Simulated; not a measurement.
**GeHO (quartet): one geometry, many settings at angle O2–Ge1–H3 = 160.1°**

Aim: run GeHO (quartet) at one geometry under a spread of methods and options, and see what each costs and gives.

Program: an electronic-structure code, Gaussian basis. Level of theory: the settings change from run to run. These are calculated values, not measurements.

30 further runs of the same task are left out: 15 for a known fault of the program, 12 that didn't finish, 3 set aside as unsound or not needed.

## Step 1: The system

The geometry derives from a PBE0/def2-TZVP stationary point (not a proven minimum). One angle is set to the value named; bond lengths are kept. No spin-orbit coupling is included. The filled d shell of Ge may be among the frozen orbitals whatever the setting's name suggests; the logs give the count.

3 atoms, charge 0, spin multiplicity 4.

Atoms are counted from 1 here; the program's logs count them from 0.

Bond lengths: Ge1–O2 1.855 Å, Ge1–H3 1.563 Å. Angles: O2–Ge1–H3 160.1°.

Geometry (Å):

```xyz
3

Ge    0.00000   -0.12590    0.17921
O     0.00000   -0.72858   -1.57525
H     0.00000    0.85448    1.39603
```

## Step 2: CASSCF(5,8)/cc-pVDZ

in.yaml

```yaml
crystal:
  periodic: [false, false, false]
  atoms:
    - {symbol: Ge, position_ang: [0.000000, -0.125903, 0.179212]}
    - {symbol: O, position_ang: [0.000000, -0.728576, -1.575248]}
    - {symbol: H, position_ang: [0.000000, 0.854479, 1.396035]}
basis:
  gaussian: {orbitals: cc-pVDZ}
magnetization: {spin_polarized: false, initial_magnetization: 3}
correlation: {active_space: {window: {electrons: 5, orbitals: 8}}}
```

Launch:

```console
$ dft run in.yaml --threads 1 --pin off --events-out ev --progress --plain --max-ram 2393MiB
```

Output:

```text
Functional definition: HF
  name "HF"
  cite "Fock, Z. Phys. 61, 126 (1930) doi:10.1007/BF01340294"
  parent pbe
  exchange = exact_x
  correlation = 0
500 factors; integrals over basis functions are off by at most 1.2e-3 eV
mean field evaluation 1: about -58520.5217 eV, gradient 1.3e1 eV
mean field evaluation 2: about -58520.5374 eV, gradient 1.3e1 eV
mean field evaluation 4: about -58521.4165 eV, gradient 2.7e0 eV
mean field evaluation 8: about -58521.5098 eV, gradient 5.1e-1 eV
mean field evaluation 16: about -58521.5232 eV, gradient 3.2e-2 eV
mean field evaluation 32: about -58521.6671 eV, gradient 2.6e-4 eV
mean field evaluation 64: about -58521.5219 eV, gradient 3.0e-5 eV
mean field evaluation 96: about -58521.5796 eV, gradient 5.2e-1 eV
mean field evaluation 128: about -58521.3334 eV, gradient 3.6e0 eV
mean field evaluation 160: about -58521.6667 eV, gradient 1.7e-1 eV
mean field evaluation 192: about -58521.5193 eV, gradient 2.6e-1 eV
mean field evaluation 224: about -58520.7441 eV, gradient 1.3e-1 eV
mean field -58521.66714404 eV, -2150.6316001327 hartree, gradient 2.1e-6 eV, S^2 3.750000; 14 other end points of the search recorded, 0 dependent functions left out
reference -58521.66714404 eV, -2150.6316001327 hartree; 22, 19 occupied and 24, 27 virtual orbitals, 500 factors
state -58522.73215001 eV, -2150.6707383802 hartree
Total energy: -58522.73215001 eV, -2150.6707383802 hartree
```

Run time: 13 s. Hardware: 1 thread of Arm Neoverse V1, shared host.

From the report: 560 determinants; active occupations 1.95, 1.01, 1.00, 0.99, 0.05, 0.01, 0.00, 0.00.

## Step 3: CCSD(T) on ROHF/cc-pVDZ

in.yaml, as its differences from that of step 2:

```diff
@@ -9,2 +9,3 @@
 magnetization: {spin_polarized: false, initial_magnetization: 3}
-correlation: {active_space: {window: {electrons: 5, orbitals: 8}}}
+correlation: {method: ccsd_t, electrons: valence}
+accuracy: high
```

Same command.

Output (excerpt; [...] marks lines left out):

```text
Functional definition: HF
  name "HF"
  cite "Fock, Z. Phys. 61, 126 (1930) doi:10.1007/BF01340294"
  parent pbe
[...]
877 factors; integrals over basis functions are off by at most 4.4e-9 eV
[...]
mean field -58521.66732302 eV, -2150.6316067103 hartree, gradient 2.5e-8 eV, S^2 3.750000; 19 other end points of the search recorded, 0 dependent functions left out
[...]
determinant -58521.66732302 eV, -2150.6316067103 hartree, with singles and doubles -58528.59008985 eV, -2150.8860136988 hartree
determinant -58521.52211838 eV, -2150.6262705380 hartree, with singles and doubles -58528.40815161 eV, -2150.8793275917 hartree
determinant -58520.76616274 eV, -2150.5984896807 hartree, with singles and doubles -58527.82218953 eV, -2150.8577938825 hartree
determinant -58520.48226396 eV, -2150.5880565931 hartree, with singles and doubles -58527.51645789 eV, -2150.8465584520 hartree
[...]
determinant -58518.55783711 eV, -2150.5173352106 hartree, with singles and doubles -58525.72245860 eV, -2150.7806301941 hartree
determinant -58521.66732302 eV, -2150.6316067103 hartree, with singles and doubles -58528.59549197 eV, -2150.8862122229 hartree
determinant -58521.52211838 eV, -2150.6262705380 hartree, with singles and doubles -58528.40953740 eV, -2150.8793785187 hartree
10 core orbitals not correlated: weight in the atoms' cores, before any rotation towards them, 1.000 or more for the frozen orbitals, at most 0.000 for the correlated occupied ones
reference -58521.66732302 eV, -2150.6316067103 hartree; 12, 9 occupied and 24, 27 virtual orbitals, 877 factors
second order -6.06980694 eV of doubles, -0.13803817 eV of singles
cycle   1  -6.92817079 eV  change   -1.8e-6 eV  update   3.7e-6
[...]
cycle  18  -6.92817230 eV  change   1.9e-11 eV  update   1.1e-9
perturbative correction -0.19590740 eV, -0.0071994641 hartree
Total energy: -58528.79140272 eV, -2150.8934118102 hartree
```

Run time: 23 s. Hardware: 1 thread of Arm Neoverse V1, shared host.

From the report: correlation -7.1241 eV; T1 0.021; largest double amplitude 0.04.

## Step 4: MP2 on UHF/6-31G

in.yaml

```yaml
crystal:
  periodic: [false, false, false]
  atoms:
    - {symbol: Ge, position_ang: [0.000000, -0.125903, 0.179212]}
    - {symbol: O, position_ang: [0.000000, -0.728576, -1.575248]}
    - {symbol: H, position_ang: [0.000000, 0.854479, 1.396035]}
basis:
  gaussian: {orbitals: 6-31G}
magnetization: {spin_polarized: true, initial_magnetization: 3}
correlation: {method: mp2, electrons: outside_noble_gas}
```

Same command.

Output (excerpt; [...] marks lines left out):

```text
Functional definition: HF
  name "HF"
  cite "Fock, Z. Phys. 61, 126 (1930) doi:10.1007/BF01340294"
  parent pbe
[...]
358 factors; integrals over basis functions are off by at most 5.5e-4 eV
[...]
mean field -58512.84949711 eV, -2150.3075575851 hartree, gradient 2.5e-6 eV, S^2 3.773517; 15 other end points of the search recorded, 0 dependent functions left out
15 core orbitals not correlated: weight in the atoms' cores, before any rotation towards them, 0.987 or more for the frozen orbitals, at most 0.013 for the correlated occupied ones
reference -58512.84949711 eV, -2150.3075575851 hartree; 7, 4 occupied and 18, 21 virtual orbitals, 358 factors
second order -3.26741345 eV of doubles, -0.00000000 eV of singles
Total energy: -58516.11691056 eV, -2150.4276328146 hartree
```

It took 3 s on 1 thread of Arm Neoverse V1, shared host.

From the report: ⟨S²⟩ of the determinant 3.774 (pure quartet: 3.75).

## Step 5: CISDT/STO-3G

in.yaml

```yaml
crystal:
  periodic: [false, false, false]
  atoms:
    - {symbol: Ge, position_ang: [0.000000, -0.125903, 0.179212]}
    - {symbol: O, position_ang: [0.000000, -0.728576, -1.575248]}
    - {symbol: H, position_ang: [0.000000, 0.854479, 1.396035]}
basis:
  gaussian: {orbitals: STO-3G}
magnetization: {spin_polarized: false, initial_magnetization: 3}
hamiltonian: {pseudopotentials: {relativity: none}}
correlation: {active_space: {ras: {orbitals: [9, 3, 2], electrons: 21, max_holes: 3, max_particles: 3}, fixed_orbitals: true}}
accuracy: high
output: {forces: true}
```

Same command.

Output (excerpt; [...] marks lines left out):

```text
Functional definition: HF
  name "HF"
  cite "Fock, Z. Phys. 61, 126 (1930) doi:10.1007/BF01340294"
  parent pbe
[...]
324 factors; integrals over basis functions are off by at most 5.2e-9 eV
[...]
mean field -57851.65155178 eV, -2126.0089812701 hartree, gradient 1.3e-8 eV, S^2 3.750000; 6 other end points of the search recorded, 0 dependent functions left out
reference -57851.65155178 eV, -2126.0089812701 hartree; 22, 19 occupied and 2, 5 virtual orbitals, 324 factors
state -57853.49949396 eV, -2126.0768918926 hartree
[...]
Total energy: -57853.49949396 eV, -2126.0768918926 hartree
Atom 0 at     0.000000    -0.125903     0.179212 Å, force     0.000000    -1.005051     3.193240 eV/Å
Atom 1 at     0.000000    -0.728576    -1.575248 Å, force    -0.000000     0.950101    -0.966831 eV/Å
Atom 2 at     0.000000     0.854479     1.396035 Å, force    -0.000000     0.054951    -2.226409 eV/Å
Dipole moment:    -0.000000     0.140390     0.000380 e Å
```

Run time: 0.99 s. Hardware: 1 thread of Arm Neoverse V1, shared host.

From the report: 15,308 determinants.

## Step 6: NEVPT4(SD)(7,5)/cc-pVDZ

in.yaml

```yaml
crystal:
  periodic: [false, false, false]
  atoms:
    - {symbol: Ge, position_ang: [0.000000, -0.125903, 0.179212]}
    - {symbol: O, position_ang: [0.000000, -0.728576, -1.575248]}
    - {symbol: H, position_ang: [0.000000, 0.854479, 1.396035]}
basis:
  gaussian: {orbitals: cc-pVDZ}
magnetization: {spin_polarized: false, initial_magnetization: 3}
correlation: {method: fic_nevpt4_sd, electrons: outside_noble_gas, active_space: {window: {electrons: 7, orbitals: 5}}}
accuracy: high
```

Launched as before.

Output (excerpt; [...] marks lines left out):

```text
Functional definition: HF
  name "HF"
  cite "Fock, Z. Phys. 61, 126 (1930) doi:10.1007/BF01340294"
  parent pbe
[...]
877 factors; integrals over basis functions are off by at most 4.4e-9 eV
[...]
mean field -58521.66732302 eV, -2150.6316067103 hartree, gradient 2.5e-8 eV, S^2 3.750000; 15 other end points of the search recorded, 0 dependent functions left out
reference -58521.66732302 eV, -2150.6316067103 hartree; 22, 19 occupied and 24, 27 virtual orbitals, 877 factors
state -58521.67094562 eV, -2150.6317398381 hartree
state -58521.67094562 eV, -2150.6317398381 hartree; corrected -58528.09512405 eV, -2150.8678240412 hartree
Total energy: -58528.09512405 eV, -2150.8678240412 hartree
```

Run time: 18 s. Hardware: 1 thread of Arm Neoverse V1, shared host.

From the report: 4 determinants; active occupations 2.00, 2.00, 1.00, 1.00, 1.00.

## Step 7: NEVPT4(SD)(5,5)/STO-3G

in.yaml

```yaml
crystal:
  periodic: [false, false, false]
  atoms:
    - {symbol: Ge, position_ang: [0.000000, -0.125903, 0.179212]}
    - {symbol: O, position_ang: [0.000000, -0.728576, -1.575248]}
    - {symbol: H, position_ang: [0.000000, 0.854479, 1.396035]}
basis:
  gaussian: {orbitals: STO-3G}
magnetization: {spin_polarized: false, initial_magnetization: 3}
correlation: {method: fic_nevpt4_sd, electrons: all, active_space: {window: {electrons: 5, orbitals: 5}, states: [{multiplicity: 4, weights: [1, 1, 1]}], root: 1}}
scf: {lower_state_search: off}
```

Launched as before.

Output (excerpt; [...] marks lines left out):

```text
Functional definition: HF
  name "HF"
  cite "Fock, Z. Phys. 61, 126 (1930) doi:10.1007/BF01340294"
  parent pbe
[...]
312 factors; integrals over basis functions are off by at most 3.7e-8 eV
[...]
mean field -57851.65155174 eV, -2126.0089812684 hartree, gradient 1.3e-6 eV, S^2 3.750000; 0 other end points of the search recorded, 0 dependent functions left out
reference -57851.65155174 eV, -2126.0089812684 hartree; 22, 19 occupied and 2, 5 virtual orbitals, 312 factors
state -57851.74340389 eV, -2126.0123567729 hartree
state -57851.60449375 eV, -2126.0072519195 hartree
state -57849.84695964 eV, -2125.9426637322 hartree
state -57851.74340389 eV, -2126.0123567729 hartree; corrected -57853.36108504 eV, -2126.0718054586 hartree
state -57851.60449375 eV, -2126.0072519195 hartree; corrected -57853.22524425 eV, -2126.0668134017 hartree
state -57849.84695964 eV, -2125.9426637322 hartree; corrected -57851.78337787 eV, -2126.0138257894 hartree
Total energy: -57853.22524425 eV, -2126.0668134017 hartree
Checks for a lower state left out: stability, starts, cluster_reference, orbital_swaps, neighbouring_geometries, increment
```

Run time: 0.9 s. Hardware: 1 thread of Arm Neoverse V1, shared host.

From the report: 13 determinants; active occupations (of the averaged states) 1.62, 1.34, 0.98, 0.71, 0.34.

## Step 8: BCCD on ROHF/cc-pVDZ

in.yaml

```yaml
crystal:
  periodic: [false, false, false]
  atoms:
    - {symbol: Ge, position_ang: [0.000000, -0.125903, 0.179212]}
    - {symbol: O, position_ang: [0.000000, -0.728576, -1.575248]}
    - {symbol: H, position_ang: [0.000000, 0.854479, 1.396035]}
basis:
  gaussian: {orbitals: cc-pVDZ}
magnetization: {spin_polarized: false, initial_magnetization: 3}
correlation: {method: bccd, electrons: outside_noble_gas}
accuracy: high
scf: {lower_state_search: full}
```

Launched as before.

Output (excerpt; [...] marks lines left out):

```text
Functional definition: HF
  name "HF"
  cite "Fock, Z. Phys. 61, 126 (1930) doi:10.1007/BF01340294"
  parent pbe
[...]
877 factors; integrals over basis functions are off by at most 4.4e-9 eV
[...]
mean field -58521.66732302 eV, -2150.6316067103 hartree, gradient 2.5e-8 eV, S^2 3.750000; 24 other end points of the search recorded, 0 dependent functions left out
[...]
determinant -58521.66732302 eV, -2150.6316067103 hartree, with singles and doubles -58528.12248185 eV, -2150.8688294217 hartree
determinant -58521.52211838 eV, -2150.6262705380 hartree, with singles and doubles -58527.93932829 eV, -2150.8620986524 hartree
determinant -58520.76616274 eV, -2150.5984896807 hartree, with singles and doubles -58527.36014490 eV, -2150.8408140556 hartree
determinant -58520.48226396 eV, -2150.5880565931 hartree, with singles and doubles -58527.05565578 eV, -2150.8296242869 hartree
[...]
determinant -58519.14124118 eV, -2150.5387749146 hartree, with singles and doubles -58525.86764760 eV, -2150.7859657914 hartree
determinant -58518.55783711 eV, -2150.5173352106 hartree, with singles and doubles -58525.26834108 eV, -2150.7639416829 hartree
determinant -58521.66732302 eV, -2150.6316067103 hartree, with singles and doubles -58528.12796977 eV, -2150.8690310992 hartree
determinant -58521.52211838 eV, -2150.6262705380 hartree, with singles and doubles -58527.94080100 eV, -2150.8621527737 hartree
15 core orbitals not correlated: weight in the atoms' cores, before any rotation towards them, 0.994 or more for the frozen orbitals, at most 0.006 for the correlated occupied ones
reference -58521.66732302 eV, -2150.6316067103 hartree; 7, 4 occupied and 24, 27 virtual orbitals, 877 factors
second order -5.61186172 eV of doubles, -0.13015177 eV of singles
cycle   1  -6.44389145 eV  change    1.7e-2 eV  update   1.4e-2
[...]
cycle  29  -6.44270402 eV  change  -1.6e-10 eV  update  8.5e-10
Total energy: -58528.11002704 eV, -2150.8683717160 hartree
```

Wall time 17 s (1 thread of Arm Neoverse V1, shared host).

From the report: correlation -6.4427 eV; largest double amplitude 0.04.

## Step 9: CISD/cc-pVDZ

in.yaml, as its differences from that of step 8:

```diff
@@ -9,4 +9,2 @@
 magnetization: {spin_polarized: false, initial_magnetization: 3}
-correlation: {method: bccd, electrons: outside_noble_gas}
-accuracy: high
-scf: {lower_state_search: full}
+correlation: {active_space: {ras: {orbitals: [9, 3, 24], electrons: 21, max_holes: 2, max_particles: 2}, fixed_orbitals: true}}
```

Launched as before.

Output (excerpt; [...] marks lines left out):

```text
Functional definition: HF
  name "HF"
  cite "Fock, Z. Phys. 61, 126 (1930) doi:10.1007/BF01340294"
  parent pbe
[...]
500 factors; integrals over basis functions are off by at most 1.2e-3 eV
[...]
mean field -58521.66714404 eV, -2150.6316001327 hartree, gradient 1.8e-6 eV, S^2 3.750000; 14 other end points of the search recorded, 0 dependent functions left out
reference -58521.66714404 eV, -2150.6316001327 hartree; 22, 19 occupied and 24, 27 virtual orbitals, 500 factors
state -58528.15493788 eV, -2150.8700221589 hartree
Total energy: -58528.15493788 eV, -2150.8700221589 hartree
```

Run time: 46 s. Hardware: 1 thread of Arm Neoverse V1, shared host.

From the report: 306,627 determinants.

## Step 10: CCSDT(Q) on UHF/cc-pVDZ

in.yaml

```yaml
crystal:
  periodic: [false, false, false]
  atoms:
    - {symbol: Ge, position_ang: [0.000000, -0.125903, 0.179212]}
    - {symbol: O, position_ang: [0.000000, -0.728576, -1.575248]}
    - {symbol: H, position_ang: [0.000000, 0.854479, 1.396035]}
basis:
  gaussian: {orbitals: cc-pVDZ}
magnetization: {spin_polarized: true, initial_magnetization: 3}
correlation: {method: ccsdt_q, electrons: outside_noble_gas}
scf: {lower_state_search: light}
```

Same command.

Output (excerpt; [...] marks lines left out):

```text
Functional definition: HF
  name "HF"
  cite "Fock, Z. Phys. 61, 126 (1930) doi:10.1007/BF01340294"
  parent pbe
[...]
845 factors; integrals over basis functions are off by at most 2.2e-7 eV
[...]
mean field -58521.91023575 eV, -2150.6405335885 hartree, gradient 2.6e-6 eV, S^2 3.776071; 20 other end points of the search recorded, 0 dependent functions left out
determinant -58521.91023575 eV, -2150.6405335885 hartree, with singles and doubles -58528.13860194 eV, -2150.8694218241 hartree
determinant -58521.74688898 eV, -2150.6345307052 hartree, with singles and doubles -58527.95392944 eV, -2150.8626352350 hartree
determinant -58521.12865482 eV, -2150.6118110189 hartree, with singles and doubles -58527.37574324 eV, -2150.8413872838 hartree
determinant -58520.85167388 eV, -2150.6016321573 hartree, with singles and doubles -58527.07243368 eV, -2150.8302408630 hartree
[...]
determinant -58518.83572745 eV, -2150.5275474923 hartree, with singles and doubles -58525.27736821 eV, -2150.7642734240 hartree
determinant -58521.91023575 eV, -2150.6405335885 hartree, with singles and doubles -58528.14332991 eV, -2150.8695955738 hartree
determinant -58521.74688898 eV, -2150.6345307052 hartree, with singles and doubles -58527.95628910 eV, -2150.8627219506 hartree
15 core orbitals not correlated: weight in the atoms' cores, before any rotation towards them, 0.994 or more for the frozen orbitals, at most 0.007 for the correlated occupied ones
reference -58521.91023575 eV, -2150.6405335885 hartree; 7, 4 occupied and 24, 27 virtual orbitals, 845 factors
second order -5.47971628 eV of doubles, -0.00000000 eV of singles
cycle   1  -5.91193371 eV  change   -4.3e-1 eV  update   8.6e-2
[...]
cycle  48  -6.44669792 eV  change   -5.9e-7 eV  update   4.2e-7
perturbative correction -0.02271900 eV, -0.0008349078 hartree
Total energy: -58528.37965267 eV, -2150.8782802752 hartree
```

Wall time 30 s (1 thread of Arm Neoverse V1, shared host).

From the report: ⟨S²⟩ of the determinant 3.776 (pure quartet: 3.75); correlation -6.4694 eV; T1 0.026; largest double amplitude 0.12.

## Step 11: All runs side by side

Where basis and cores are those of an earlier UCCSDT(Q)/cc-pVDZ run (-58528.3797 eV), and the state is the same kind, the miss against it is given.

```
                                                level         correlated  functions  energy (eV)  from UCCSDT(Q) (meV)    time
                                  CASSCF(5,8)/cc-pVDZ                            46  -58522.7322                5647.5    13 s
                              CCSD(T) on ROHF/cc-pVDZ            valence         46  -58528.7914                          23 s
                                     MP2 on UHF/6-31G  outside noble gas         40  -58516.1169                           3 s
                                         CISDT/STO-3G            valence         24  -57853.4995                        0.99 s
                              NEVPT4(SD)(7,5)/cc-pVDZ  outside noble gas         46  -58528.0951                 284.5    18 s
NEVPT4(SD)(5,5)/STO-3G (excited root 1 of an average)                all         24  -57853.2252                         0.9 s
                                 BCCD on ROHF/cc-pVDZ  outside noble gas         46  -58528.1100                 269.6    17 s
                                         CISD/cc-pVDZ            valence         46  -58528.1549                          46 s
                              CCSDT(Q) on UHF/cc-pVDZ  outside noble gas         46  -58528.3797                   0.0    30 s
```

## Step 12: Summary of results

```
quantity                                                         value
    runs                                                             9
quickest  NEVPT4(SD)(5,5)/STO-3G (excited root 1 of an average), 0.9 s
 slowest                                            CISD/cc-pVDZ, 46 s
```

What this shows: Total energies in different bases, with other cores or another treatment of relativity can't be set against each other. CISD/cc-pVDZ took 51 times as long as NEVPT4(SD)(5,5)/STO-3G (excited root 1 of an average); the jobs differ in more than the method. Among the correlated runs with a miss given, it spans +0 to +285 meV. Hartree-Fock, CASSCF and CASCI lack dynamic correlation by design.
